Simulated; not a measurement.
**Ti6O: relaxation and properties**

This session takes Ti6O and sets out to relax cell and atoms, compute bands, density of states and charges and compare with the cell as listed.

Computed with an electronic-structure code (DFT PBE, scalar-relativistic, plane waves, PAW, unless a step's input says otherwise).

**1. Starting point**

The structure is trigonal, space group P-31m (No. 162). The conventional cell has a = 5.130 Å, b = 5.130 Å, c = 4.740 Å, α = 90.00°, β = 90.00°, γ = 120.00°. Ti (site symmetry m) is surrounded by 1 O at 2.08 Å. O (site symmetry -3m) has 6 Ti at 2.08 Å as nearest neighbours.

As a file:

```cif
data_structure
_symmetry_space_group_name_H-M 'P-31m'
_symmetry_Int_Tables_number 162
_cell_length_a 5.1300
_cell_length_b 5.1300
_cell_length_c 4.7400
_cell_angle_alpha 90.000
_cell_angle_beta 90.000
_cell_angle_gamma 120.000
_cell_volume 108.03
loop_
_atom_site_label
_atom_site_type_symbol
_atom_site_symmetry_multiplicity
_atom_site_Wyckoff_symbol
_atom_site_fract_x
_atom_site_fract_y
_atom_site_fract_z
_atom_site_occupancy
Ti1 Ti 6 k 0.33300 0.00000 0.25000 1
O1 O 1 a 0.00000 0.00000 0.00000 1
```

The structure comes from the Crystallography Open Database.

**2. Quick check of gap, pressure and forces**

input.yaml

```yaml
crystal:
  lattice:
    - [5.13, 0.0, 0.0]
    - [-2.565, 4.4427103214, 0.0]
    - [0.0, 0.0, 4.74]
  atoms:
    - { symbol: Ti, position: [0.333, 0.0, 0.25], spin: 1.0 }
    - { symbol: Ti, position: [0.0, 0.333, 0.25], spin: 1.0 }
    - { symbol: Ti, position: [0.667, 0.667, 0.25], spin: 1.0 }
    - { symbol: Ti, position: [0.0, 0.667, 0.75], spin: 1.0 }
    - { symbol: Ti, position: [0.667, 0.0, 0.75], spin: 1.0 }
    - { symbol: Ti, position: [0.333, 0.333, 0.75], spin: 1.0 }
    - { symbol: O, position: [0.0, 0.0, 0.0] }
basis:
  ecutwfc: 420
kpoints:
  mp_grid: { grid: [6, 6, 4] }
hamiltonian:
  xc: pbe
scf:
  occupations: { method: gaussian, width: 0.1 }
  lower_state_search: "off"
output:
  forces: true
  stress: true
  eigenvalues: true
  populations: true
magnetization:
  spin_polarized: true
```

Run with:

```bash
$ dft run input.yaml --threads 2 --pin off --max-ram 5120MiB --backend cpu --events-out ev --progress --plain --runs-dir out
```

Log, cut to the lines that bear on the results:

```text
Warning: RAYON_NUM_THREADS=2 ignored (pool sized by the plan → 2); use --threads N
[...]
Pseudopotentials: kind: paw
Pseudopotential: Ti, paw, valence charge 12, recommended cutoff 420 eV (normal), Ti.paw
Pseudopotential: O, paw, valence charge 6, recommended cutoff 420 eV (normal), O.paw
Functional definition: PBE
[...]
Crystal: 7 atoms, lattice volume = 108.030 Å³
Basis set: ecut = 420 eV, 2097 PW (Γ), exchange–correlation on 72×72×64 points (8 copies of the dense FFT grid, shifted against one another)
Bands: 51, of which v1, the nominal top of the filled ones, is band 39 counted from 1 (38 counted from 0)
Symmetry: 12 space group operations
Space group: P-31m (ITA 162), of the structure as read, at distance tolerance 4.8e-5 Å
Magnetic group: BNS 162.73 (UNI 1303), of the structure as read, at distance tolerance 4.8e-5 Å
k-points: 24 of 144
[...]
WARN: the starting moments were not kept: the SCF closed with an absolute magnetisation of 2.6e-5 μB, where they sum to 6 μB in size (6 sites). That is at most 0.1 of that sum. Measured as dr2_m measures the in/out step, that magnetisation stands 2.6e-11 eV from none, at or under the [...]
  atom   2  Ti     0.03194218    -0.05532549     0.49772054
  atom   3  Ti     0.03194218     0.05532549     0.49772054
  atom   4  Ti    -0.03194218     0.05532549    -0.49772054
  atom   5  Ti     0.06388437    -0.00000000    -0.49772054
  atom   6  Ti    -0.03194218    -0.05532549    -0.49772054
  atom   7  O      0.00000000     0.00000000     0.00000000
[...]
--- Stress (GPa, compression-positive) ---
       -0.233415       0.000000      -0.000000
        0.000000      -0.233415       0.000000
       -0.000000       0.000000      -0.331360
  P = ⅓ Tr σ = -0.2661 GPa (-2.661 kbar)
--- Band table (eV; the first three rows and the last of 48) ---
[...]
--- Löwdin populations: 7 sites ---
  site symbol       q [e]    m [muB]
     0     Ti     11.7494     0.0000
     1     Ti     11.7494     0.0000
     2     Ti     11.7494     0.0000
     3     Ti     11.7494     0.0000
     4     Ti     11.7494     0.0000
     5     Ti     11.7494     0.0000
     6      O      6.6470     0.0000
  spilling = 0.010982 (of n_electrons = 78.000000)
```

It took 15 s on 2 threads of an Arm CPU, shared host; peak memory 0.51 GiB.

Per atom:

| atom | Löwdin electrons |
| --- | --- |
| Ti1 | 11.75 |
| Ti2 | 11.75 |
| Ti3 | 11.75 |
| Ti4 | 11.75 |
| Ti5 | 11.75 |
| Ti6 | 11.75 |
| O7 | 6.65 |

The Löwdin counts miss 0.86 of the 78 electrons, which the atomic orbitals do not span, so they are no charges.

The probe gives pressure -0.3 GPa, largest force 0.50 eV/Å, gap on this mesh none (metal). The gap decides the next run's mesh: 9×9×8 points.

(Part 1 of 3 ends here.)
